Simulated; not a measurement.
# GaP: rattled cells

Aim: for GaP, compute energies and forces of randomly disturbed cells.

Method: DFT PBE, scalar-relativistic, plane waves, PAW.

2 further runs of the same task are left out: 2 set aside as unsound or not needed.

## Step 1: Starting point

It takes space group F-43m (No. 216, cubic). Conventional cell: a = 5.505 Å, b = 5.505 Å, c = 5.505 Å, α = 90.00°, β = 90.00°, γ = 90.00°. Around Ga (site symmetry -43m) lie 4 P at 2.38 Å. P (site symmetry -43m) is surrounded by 4 Ga at 2.38 Å.

Structure file:

```xyz
8
Lattice="5.5051 0.0000 0.0000 0.0000 -5.5051 0.0000 0.0000 0.0000 -5.5051" Properties=species:S:1:pos:R:3 pbc="T T T"
Ga    0.0000    0.0000    0.0000
Ga    2.7525   -2.7525    0.0000
Ga    2.7525    0.0000   -2.7525
Ga    0.0000   -2.7525   -2.7525
P     4.1288   -4.1288   -4.1288
P     1.3763   -1.3763   -4.1288
P     1.3763   -4.1288   -1.3763
P     4.1288   -1.3763   -1.3763
```

It is built from the cell relaxed beforehand with the same method (20.85 Å³/atom).

## Step 2: Zero of energy

The cell is repeated 4 times, 8 atoms in all. Reference values: F = -18158.2390 eV; pressure 0.05 GPa; largest force 0.000 eV/Å; gap on the mesh 1.58 eV. It was computed beforehand with the settings of the runs below.

## Step 3: Next: rattled cells

All atoms are moved at random with no net shift, in some cells together with a random strain.

## Step 4: At rms move = 0.127 Å

Input file input.yaml:

```yaml
crystal:
  lattice:
    - [5.5050736248, 0.0, 0.0]
    - [0.0, -5.5050736248, 0.0]
    - [0.0, 0.0, -5.5050736248]
  atoms:
    - { symbol: Ga, position: [-0.0058592842, 0.0138799278, -0.0056067351] }
    - { symbol: Ga, position: [0.4894716859, 0.5060251081, 0.0097351013] }
    - { symbol: Ga, position: [0.5091346023, -0.00548995, 0.4943420033] }
    - { symbol: Ga, position: [0.0196343728, 0.4812489143, 0.505245024] }
    - { symbol: P, position: [0.7404726446, 0.7423248579, 0.7792355945] }
    - { symbol: P, position: [0.2727444879, 0.2530287155, 0.7410457895] }
    - { symbol: P, position: [0.2386506581, 0.7564997392, 0.2552638431] }
    - { symbol: P, position: [0.7357508325, 0.2524826873, 0.2207393794] }
basis:
  ecutwfc: 420
kpoints:
  mp_grid: { grid: [6, 6, 6] }
hamiltonian:
  xc: pbe
scf:
  occupations: { method: gaussian, width: 0.05 }
output:
  forces: true
  stress: true
  eigenvalues: true
  write_density: true
  write_potential: true
  elf: true
  volumetric_format: npy
```

On the command line:

```console
> dft run input.yaml --threads 2 --pin off --max-ram 5120MiB --backend cpu --events-out ev --progress --plain --runs-dir out
```

The program printed:

```text
Warning: RAYON_NUM_THREADS=2 ignored (pool sized by the plan → 2); use --threads N
Engine: dft, x86_64-unknown-linux-gnu
Pseudopotentials: kind: paw
Pseudopotential: Ga, paw, valence charge 13, recommended cutoff 420 eV (normal), Ga.paw
Pseudopotential: P, paw, valence charge 5, recommended cutoff 420 eV (normal), P.paw
Functional definition: PBE
  parameter kappa = 0.804
  parameter beta = 0.06672455060314922
  exchange = pbe_x(kappa = kappa, mu = beta*pi^2/3)
  correlation = pbe_c(beta = beta)
Crystal: 8 atoms, lattice volume = 166.836 Å³
Basis set: ecut = 420 eV, 3239 PW (Γ), exchange–correlation on 80×80×80 points (8 copies of the dense FFT grid, shifted against one another)
Bands: 44, of which v1, the nominal top of the filled ones, is band 36 counted from 1 (35 counted from 0)
Symmetry: 1 space group operations
Space group: P1 (ITA 1), of the structure as read, at distance tolerance 5.5e-5 Å
k-points: 112 of 216 (time reversal used)
Non-local potential: Ga, projectors of the file, l = 0: 2, l = 1: 2, l = 2: 3, l = 3: 1
Non-local potential: P, projectors of the file, l = 0: 2, l = 1: 2, l = 2: 2
PAW form: soft (Blöchl's): semilocal exchange-correlation on the pseudo side does not see the compensation charge
PAW one-centre angular grid: Ga, 590 points (default); XC on 64 Gauss nodes
PAW one-centre angular grid: P, 110 points (default); XC on 64 Gauss nodes
Initial density: superposition of atomic densities (neutral atoms: chi_scale 0, normalization atom), corrected by the library's trained network
Initial wavefunctions: pseudopotential atomic-orbital guess
Functional: x = pbe(κ = 0.804, μ = 0.2195149727645171), c = pbe(β = 0.06672455060314922)
SCF iter   1: F=—  HF=-18157.705528 eV  |F-HF|=—  |Δ(HF+E_count)|=         —  Δρ=1.43e-3  dr2=4.96e-3  ethr=1.77e-3  ⟨swp⟩=8.0  Hψ=22125  notcnv=0
preconditioner: auto → Resta (q_TF=auto, 2.372 Å⁻¹)  ε∞=4.1  [insulator: Δε(μ)=1.278 eV  Ē_g=13.767 eV  σ=0.050 eV  W_gap=1.00  n_scr=32 (ndim 8)  ℏωp=24.4 eV  f_vac=0.014  D(μ)=0.00/eV (n_scr^D=0)  ε∞_Penn≈4.1]
SCF iter   2: F=—  HF=-18157.697847 eV  |F-HF|=—  |Δ(HF+E_count)|=   7.68e-3  Δρ=1.14e-3  dr2=1.82e-3  ethr=6.89e-6  ⟨swp⟩=2.9  Hψ=10758  notcnv=0  defer=156
SCF iter   3: F=—  HF=-18157.697440 eV  |F-HF|=—  |Δ(HF+E_count)|=   4.08e-4  Δρ=5.21e-4  dr2=6.27e-4  ethr=2.53e-6  ⟨swp⟩=2.0  Hψ=7453  notcnv=0  defer=156
SCF iter   4: F=—  HF=-18157.697637 eV  |F-HF|=—  |Δ(HF+E_count)|=   1.97e-4  Δρ=1.80e-4  dr2=6.42e-5  ethr=8.71e-7  ⟨swp⟩=2.1  Hψ=6563  notcnv=0  defer=156
SCF iter   5: F=—  HF=-18157.697683 eV  |F-HF|=—  |Δ(HF+E_count)|=   4.65e-5  Δρ=9.36e-5  dr2=9.40e-6  ethr=8.91e-8  ⟨swp⟩=2.0  Hψ=8624  notcnv=0  defer=156
SCF iter   6: F=—  HF=-18157.697694 eV  |F-HF|=—  |Δ(HF+E_count)|=   1.08e-5  Δρ=1.80e-5  dr2=4.52e-7  ethr=1.31e-8  ⟨swp⟩=2.0  Hψ=8619  notcnv=0  defer=156
SCF iter   7: F=—  HF=-18157.697694 eV  |F-HF|=—  |Δ(HF+E_count)|=   9.91e-8  Δρ=6.89e-6  dr2=6.32e-8  ethr=1.39e-10  ⟨swp⟩=15.8  Hψ=45797  notcnv=0
SCF iter   8: F=-18157.697694 eV  HF=-18157.697694 eV  |F-HF|=1.52e-8  |Δ(HF+E_count)|=   7.09e-9  Δρ=2.11e-6  dr2=6.95e-9  ethr=8.78e-11  ⟨swp⟩=8.8  Hψ=31355  notcnv=0
SCF 1 converged in 8 iterations: F = -18157.697694 eV  dr2 = 6.95e-9
SCF converged after 8 iterations
Free energy (F): -18157.697694 eV
Harris-Foulkes:  -18157.697694 eV  (|F-HF|=1.52e-8)
Internal energy: -18157.697694 eV  (E = F + TS)
E sigma→0 (E₀):  -18157.697694 eV
Fermi energy:    7.471353 eV
--- Per-component energies (eV) ---
  E_band       = -256.154108
  E_kinetic    = 741.923485
  E_local      = -8891.559189  (includes V_loc(G=0)·N_el)
  E_nonlocal   = 1835.227123
  E_hartree    = 4104.290793
  E_xc         = -521.399213
  E_vxc        = -473.805526  (∫ρ·V_xc dr)
  E_paw        = -10233.712646  (= ΣΔE_a)
  E_vpaw       = -1676.520506  (= ΣTr[D̂ρ^β])
  E_aug_tail   = -0.000420  (compensation charges beyond the density's cutoff)
  E_ewald      = -5192.467628
  E_smearing   = -0.000000  (= −TS)
  E_closure    = -0.000000  (closes the sum)
  Σ components = -18157.697694   (vs F -18157.697694, Δ=0.00e0)
--- Forces (eV/Å), atoms counted from 1 ---
  atom   1  Ga     0.53718576     0.41135235     0.33799527
  atom   2  Ga    -0.68290110    -0.39708212     0.06232435
  atom   3  Ga     0.35940021     0.31813514    -0.06859423
  atom   4  Ga    -1.49722012    -0.75253721     0.35678005
  atom   5  P      0.95644716    -0.29749384     1.81075710
  atom   6  P     -0.52754138     0.65470057    -0.57805114
  atom   7  P     -0.03488463    -0.04781707     0.03923286
  atom   8  P      0.88951931     0.11074421    -1.96044901
  max |Σ_I F_I| component: 5.22e-6 eV/Å
--- Stress (GPa, compression-positive) ---
        0.796901       0.725682      -0.206173
        0.725682       1.142719      -0.579852
       -0.206173      -0.579852       0.420757
  P = ⅓ Tr σ = 0.7868 GPa (7.868 kbar)
--- Band table (eV; the first three rows and the last of 112) ---
  k-point 0: bands = ["-7.9617", "-7.9417", "-7.9178", "-7.8258", "-7.8175", "-7.7975", "-7.7874", "-7.7815", "-7.7598", "-7.7455", "-7.7375", "-7.7331", "-7.7275", "-7.7211", "-7.7111", "-7.7001", "-7.6956", "-7.6932", "-7.6801", "-7.6637", "-5.5958", "-2.8735", "-2.7764", "-2.6084", "-0.1685", "0.1529", "0.3372", "3.9819", "4.0413", "4.0808", "4.1399", "4.2135", "4.3105", "6.6139", "6.6524", "6.8268", "8.1159", "8.1950", "8.2657", "8.4363", "8.5679", "8.6797", "8.9178", "10.5453"]
  k-point 1: bands = ["-7.9601", "-7.9387", "-7.9130", "-7.8241", "-7.8191", "-7.7993", "-7.7862", "-7.7806", "-7.7619", "-7.7469", "-7.7393", "-7.7334", "-7.7303", "-7.7242", "-7.7103", "-7.7005", "-7.6976", "-7.6934", "-7.6805", "-7.6649", "-5.4831", "-3.2028", "-2.7421", "-2.6474", "-0.0987", "0.2944", "0.7159", "3.8014", "3.8380", "3.9192", "3.9704", "4.2517", "4.3009", "5.8198", "6.3715", "6.4748", "8.2658", "8.6374", "8.7583", "8.9214", "9.0477", "9.2385", "9.4189", "10.3394"]
  k-point 2: bands = ["-7.9566", "-7.9323", "-7.9014", "-7.8314", "-7.8179", "-7.7981", "-7.7837", "-7.7790", "-7.7652", "-7.7510", "-7.7456", "-7.7398", "-7.7319", "-7.7255", "-7.7092", "-7.7030", "-7.7002", "-7.6942", "-7.6813", "-7.6675", "-5.1571", "-3.8955", "-2.6964", "-2.6261", "-0.0038", "0.4194", "1.7752", "3.4109", "3.4408", "3.5707", "3.6001", "4.4383", "4.5726", "4.6217", "5.7800", "5.8417", "8.4595", "9.3053", "9.5519", "10.0278", "10.1572", "10.2486", "10.4375", "10.5974"]
  k-point 111: bands = ["-7.9456", "-7.9257", "-7.8961", "-7.8636", "-7.8156", "-7.8035", "-7.7898", "-7.7867", "-7.7799", "-7.7608", "-7.7535", "-7.7429", "-7.7330", "-7.7194", "-7.7144", "-7.6948", "-7.6924", "-7.6856", "-7.6804", "-7.6672", "-3.8196", "-3.6965", "-3.5479", "-3.4181", "0.0567", "0.2144", "0.3316", "0.4397", "5.3137", "5.4124", "5.4582", "5.5389", "5.6986", "5.7887", "5.8397", "6.0974", "8.1360", "8.2482", "8.2823", "8.3992", "11.0117", "11.1564", "11.1858", "11.3834"]
```

Wall time 57 s (2 threads of Intel Xeon Platinum 8488C (Sapphire Rapids), shared host); peak memory 0.82 GiB.

Density in a lattice plane of the grid's cell (edges 5.51 and 5.51 Å, at 0.014 of the third edge), which holds Ga.

Values in e/Å³, 12 rows by 12 columns:
```
 8.49  1.61  0.32  0.14  0.07  0.04  0.03  0.04  0.08  0.15  0.38  2.24
 0.50  0.34  0.24  0.18  0.13  0.08  0.06  0.07  0.10  0.15  0.22  0.36
 0.15  0.14  0.17  0.20  0.19  0.16  0.13  0.13  0.13  0.13  0.13  0.12
 0.06  0.07  0.11  0.18  0.25  0.32  0.40  0.31  0.19  0.12  0.08  0.05
 0.02  0.04  0.07  0.14  0.31  1.11  4.89  1.67  0.33  0.12  0.05  0.03
 0.01  0.02  0.05  0.12  0.37  4.29 41.46  8.99  0.52  0.14  0.05  0.02
 0.02  0.04  0.07  0.13  0.29  1.40  7.74  2.32  0.39  0.14  0.06  0.03
 0.05  0.07  0.10  0.15  0.20  0.32  0.50  0.40  0.27  0.17  0.10  0.06
 0.12  0.13  0.15  0.15  0.14  0.13  0.16  0.18  0.21  0.21  0.16  0.13
 0.40  0.30  0.20  0.14  0.09  0.06  0.07  0.10  0.15  0.21  0.25  0.33
 5.35  1.23  0.29  0.12  0.06  0.03  0.03  0.05  0.10  0.18  0.38  1.64
46.24  5.29  0.39  0.12  0.05  0.02  0.01  0.03  0.08  0.18  0.53  8.57
```
Columns run along the first of these edges and rows up along the second, over one cell in 12 and 12 even steps from the bottom left corner. Atoms in the plane (fractional): Ga at (0.99, 0.99), Ga at (0.51, 0.49).

ELF in the same plane.

Ten even steps from '0' (0.01) to '9' (0.62):
```
001344431100000012444310
123456653210000123554431
334578875421011235665443
345799987642222456676544
446789999764334566665544
234578999864444566654322
012356888644334456542110
001134665432223445431000
000012444320001334421000
000012343310310233421000
000012343320001344531000
000124554432113446642100
012345676443334578864210
123567777544446899975321
345778776544457999987543
345788765322235789988654
334577653210123568887543
223455532100012346775432
002344421000000124554310
301334321000000012443200
```
Columns run along the first of these edges and rows up along the second, over one cell in 24 and 20 even steps from the bottom left corner. Atoms in the plane (fractional): Ga at (0.99, 0.99), Ga at (0.51, 0.49).

Both are smooth fields of the valence electrons: close to the nuclei they are not physical.

Outside the cores ELF peaks at 0.92 on the P–Ga line, 0.9 Å from P.

## Step 5: rms move = 0.430 Å

Input file input.yaml:

```yaml
crystal:
  lattice:
    - [5.5050736248, 0.0, 0.0]
    - [0.0, -5.5050736248, 0.0]
    - [0.0, 0.0, -5.5050736248]
  atoms:
    - { symbol: Ga, position: [0.037717371, 0.0359981598, -0.0899486446] }
    - { symbol: Ga, position: [0.5062253895, 0.4963621115, -0.0040878457] }
    - { symbol: Ga, position: [0.4863398881, -0.0030952602, 0.4471294042] }
    - { symbol: Ga, position: [0.018764197, 0.4683714946, 0.5128766333] }
    - { symbol: P, position: [0.7290286576, 0.7015332181, 0.7131225143] }
    - { symbol: P, position: [0.1608692345, 0.2716734548, 0.8362625265] }
    - { symbol: P, position: [0.2429591133, 0.7692009109, 0.2441354005] }
    - { symbol: P, position: [0.8180961491, 0.2599559105, 0.3405100115] }
basis:
  ecutwfc: 420
kpoints:
  mp_grid: { grid: [6, 6, 6] }
hamiltonian:
  xc: pbe
scf:
  occupations: { method: gaussian, width: 0.05 }
output:
  forces: true
  stress: true
  eigenvalues: true
```

On the command line:

```console
> dft run input.yaml --threads 2 --pin off --max-ram 5120MiB --backend cpu --events-out ev --progress --plain --runs-dir out
```

The program printed, shortened:

```text
[...]
SCF converged after 8 iterations
Free energy (F): -18142.868062 eV
[...]
E sigma→0 (E₀):  -18142.867916 eV
Entropy (-TS):   -0.000292 eV (-0.037 meV/atom)
Fermi energy:    7.215055 eV
[...]
--- Forces (eV/Å), atoms counted from 1 ---
  atom   1  Ga   -18.91444380    36.00810696   -11.95713354
  atom   2  Ga     0.19555414     0.14443090    -1.71857093
  atom   3  Ga     2.37633676    -0.94206970    -1.92549672
  atom   4  Ga     5.60686831    -7.56748290    -3.91237869
  atom   5  P      0.37800242    -2.69543261    -0.38155029
  atom   6  P     19.95366314   -33.82232210    10.57375739
  atom   7  P     -1.40955027     1.48201474     1.68738680
  atom   8  P     -8.18651031     7.39287972     7.63393235
[...]
--- Stress (GPa, compression-positive) ---
       16.750774     -28.213385       1.105972
      -28.213387      50.061748      -5.587515
        1.105972      -5.587512      11.360623
  P = ⅓ Tr σ = 26.0577 GPa (260.577 kbar)
--- Band table (eV; the first three rows and the last of 112) ---
[...]
```

It took 39 s on 2 threads of Intel Xeon Platinum 8488C (Sapphire Rapids), shared host; peak memory 0.83 GiB.

## Step 6: Variant: symmetry.detect false, dispersion d3bj

Edit input.yaml of step 5 so:

```diff
@@ -14,2 +14,3 @@
     - { symbol: P, position: [0.8180961491, 0.2599559105, 0.3405100115] }
+  symmetry: { detect: false }
 basis:
@@ -20,2 +21,3 @@
   xc: pbe
+  dispersion: d3bj
 scf:
@@ -24,3 +26,3 @@
   forces: true
+  eigenvalues: true
   stress: true
-  eigenvalues: true
```

On the command line:

```console
> dft run input.yaml --threads 2 --pin off --max-ram 5120MiB --backend cpu --events-out ev --progress --plain --runs-dir out
```

The program printed, shortened:

```text
Warning: RAYON_NUM_THREADS=2 ignored (pool sized by the plan → 2); use --threads N
[...]
[... 4 set-up lines as earlier in the session ...]
[...]
Crystal: 8 atoms, lattice volume = 166.836 Å³
Basis set: ecut = 420 eV, 3239 PW (Γ), exchange–correlation on 80×80×80 points (8 copies of the dense FFT grid, shifted against one another)
Bands: 44, of which v1, the nominal top of the filled ones, is band 36 counted from 1 (35 counted from 0)
[... 1 set-up line as earlier in the session ...]
k-points: 112 of 216 (time reversal used)
[...]
SCF iter   1: F=—  HF=-18145.319022 eV  |F-HF|=—  |Δ(HF+E_count)|=         —  Δρ=4.21e-3  dr2=4.24e-2  ethr=1.77e-3  ⟨swp⟩=9.7  Hψ=25629  notcnv=0  defer=2
[...]
SCF iter   8: F=-18145.310568 eV  HF=-18145.310568 eV  |F-HF|=2.96e-8  |Δ(HF+E_count)|=   2.68e-9  Δρ=5.76e-6  dr2=5.82e-8  ethr=1.39e-10  ⟨swp⟩=11.6  Hψ=22858  notcnv=0
[...]
SCF converged after 8 iterations
Free energy (F): -18145.310568 eV
[...]
E sigma→0 (E₀):  -18145.310422 eV
Entropy (-TS):   -0.000292 eV (-0.037 meV/atom)
Fermi energy:    7.215055 eV
[...]
--- Forces (eV/Å), atoms counted from 1 ---
  atom   1  Ga   -18.91662134    36.01386037   -11.95829171
  atom   2  Ga     0.19970530     0.14414440    -1.71756272
  atom   3  Ga     2.37914846    -0.94300229    -1.92351621
  atom   4  Ga     5.60969558    -7.57216586    -3.90626047
  atom   5  P      0.37708910    -2.70231980    -0.39157746
  atom   6  P     19.96084916   -33.81892301    10.57619494
  atom   7  P     -1.41679058     1.48581664     1.68079591
  atom   8  P     -8.19315530     7.39271456     7.64016407
[...]
--- Stress (GPa, compression-positive) ---
       14.231639     -28.205378       1.092845
      -28.205380      47.535695      -5.585074
        1.092845      -5.585071       8.870738
  P = ⅓ Tr σ = 23.5460 GPa (235.460 kbar)
--- Band table (eV; the first three rows and the last of 112) ---
[...]
```

Run time: 41 s. Hardware: 2 threads of Intel Xeon Platinum 8488C (Sapphire Rapids), shared host; peak memory 0.83 GiB.

| run | ending | energy change | pressure (GPa) | gap (eV) | force (eV/Å) | cycles | time |
| --- | --- | --- | --- | --- | --- | --- | --- |
| step 5 | converged | 0 | 26.1 | 0.09 | 42.39 | 8 | 39 s |
| variant | converged | -305.3 meV/atom (offset of the dispersion model) | 23.5 | 0.09 | 42.40 | 8 | 41 s |

Changing the use of symmetry and dispersion term moves the energy by -305.3 meV/atom, and the pressure goes from 26.1 to 23.5 GPa. The dispersion term adds attraction between atoms and pulls the pressure down.

## Step 7: Point rms move = 0.413 Å

Input file input.yaml:

```yaml
crystal:
  lattice:
    - [5.6080102153, -0.1078548293, -0.20801672]
    - [0.1078548293, -5.3355483602, 0.0155561964]
    - [0.20801672, 0.0155561964, -5.5740615344]
  atoms:
    - { symbol: Ga, position: [-0.0113371368, 0.0320439847, -0.0567704289] }
    - { symbol: Ga, position: [0.570821204, 0.5230478515, 0.0655858355] }
    - { symbol: Ga, position: [0.5449487166, -0.0557489501, 0.4798110898] }
    - { symbol: Ga, position: [0.0242326536, 0.4605996932, 0.4420758019] }
    - { symbol: P, position: [0.7213797598, 0.7267273217, 0.7445156089] }
    - { symbol: P, position: [0.2585065994, 0.2723857259, 0.7172556003] }
    - { symbol: P, position: [0.1893840331, 0.7935590993, 0.3423933503] }
    - { symbol: P, position: [0.7020641703, 0.2473852738, 0.2651331422] }
basis:
  ecutwfc: 420
kpoints:
  mp_grid: { grid: [6, 6, 6] }
hamiltonian:
  xc: pbe
scf:
  occupations: { method: gaussian, width: 0.05 }
output:
  forces: true
  stress: true
  eigenvalues: true
  write_density: true
  write_potential: true
  elf: true
  volumetric_format: npy
```

On the command line:

```console
> dft run input.yaml --threads 2 --pin off --max-ram 5120MiB --backend cpu --events-out ev --progress --plain --runs-dir out
```

The program printed, shortened:

```text
[...]
SCF converged after 9 iterations
Free energy (F): -18153.338795 eV
[...]
E sigma→0 (E₀):  -18153.337804 eV
Entropy (-TS):   -0.001983 eV (-0.248 meV/atom)
Fermi energy:    7.089031 eV
[...]
--- Forces (eV/Å), atoms counted from 1 ---
  atom   1  Ga    -0.14474412     0.71143377    -0.65844760
  atom   2  Ga    -4.17354318    -3.52846286     2.56510934
  atom   3  Ga    -2.85351941    -0.50286536    -0.55130216
  atom   4  Ga    -1.64979161     2.12454624    -1.51152336
  atom   5  P      2.79778152     0.45865635    -1.06990968
  atom   6  P      0.72768707     0.58738252    -0.87878622
  atom   7  P      1.32644798    -2.44079511     3.20319207
  atom   8  P      3.96964225     2.59008518    -1.09826797
[...]
--- Stress (GPa, compression-positive) ---
        1.816793       0.689117      -0.829516
        0.689117      12.599507      -9.968472
       -0.829516      -9.968472       4.163381
  P = ⅓ Tr σ = 6.1932 GPa (61.932 kbar)
--- Band table (eV; the first three rows and the last of 112) ---
[...]
```

Run time: 51 s. Hardware: 2 threads of Intel Xeon Platinum 8488C (Sapphire Rapids), shared host; peak memory 0.82 GiB.

Density in a lattice plane of the grid's cell (edges 5.61 and 5.58 Å, at 0.247 of the third edge), which holds P.

Ten even steps from '0' (0.02 e/Å³) to '9' (0.72 e/Å³):
```
222222221100000001111122
334455543211000000000112
235688886531100000000012
246898778752100000000011
236884237963100000000001
235884137974210000000001
135797569964210000000001
124689999753110000000001
223456665432111110000011
223333332221112222211111
222222111111223455433222
222111000001246888875432
211100000001358987897532
110000000001369732499642
100000000001369620389642
100000000001368965698632
100000000001247999997531
100000000000124677765321
111000000000112344433222
221111100000011112222222
```
Columns run along the first of these edges and rows up along the second, over one cell in 24 and 20 even steps from the bottom left corner. Atoms in the plane (fractional): P at (0.26, 0.72), P at (0.70, 0.27).

ELF in the same plane.

Ten even steps from ' ' (0.00) to '@' (0.87):
```
--==++****####****++--::......::::::------::::::
==++##%%%%%%%%%%%%%%**==::..    ........::::::--
++**%%@@@@@@%%%%@@@@%%**--..            ..::::--
++##%%@@%%++--==##@@@@%%++::              ..::--
++##%%%%++      ==@@@@@@##--..            ..::--
++**%%##==      ==@@@@@@##--..              ..--
==**%%%%##==::--##@@@@@@**--..              ..--
==**%%%%@@%%##%%@@@@@@##==::..            ....--
==++**%%%%@@%%%%%%%%##++--::::::::::::::::::::--
----==**########**++==::::--==++******++==------
::----==++++++==--::..::--++##%%%%%%%%%%##++==--
--::::------::........::++##@@@@@@@@@@@@@@%%++==
--::::::::....      ..==**%%@@##====**@@@@@@##++
--::......          ::==##%%##--    ..**@@@@%%++
--::..              ::++##%%##::      ==%%@@%%++
--..                ::++##%%%%**::..::**@@%%##++
::..                ::==**%%@@%%%%##%%@@@@%%##==
::......            ..--++##%%%%@@@@@@@@%%##**==
::::::::::..............--==**####%%%%%%##**==--
::----========----::......::--==++++++++====--::
```
Columns run along the first of these edges and rows up along the second, over one cell in 24 and 20 even steps from the bottom left corner. Atoms in the plane (fractional): P at (0.26, 0.72), P at (0.70, 0.27).

Both are smooth fields of the valence electrons: close to the nuclei they are not physical.

The highest ELF values outside the cores: 0.93 in the shell around P, 0.9 Å from P; 0.92 on the P–Ga line, 0.9 Å from P; 0.88 beside P, off the lines to its neighbours, 0.8 Å from P.

(Part 1 of 2 ends here.)
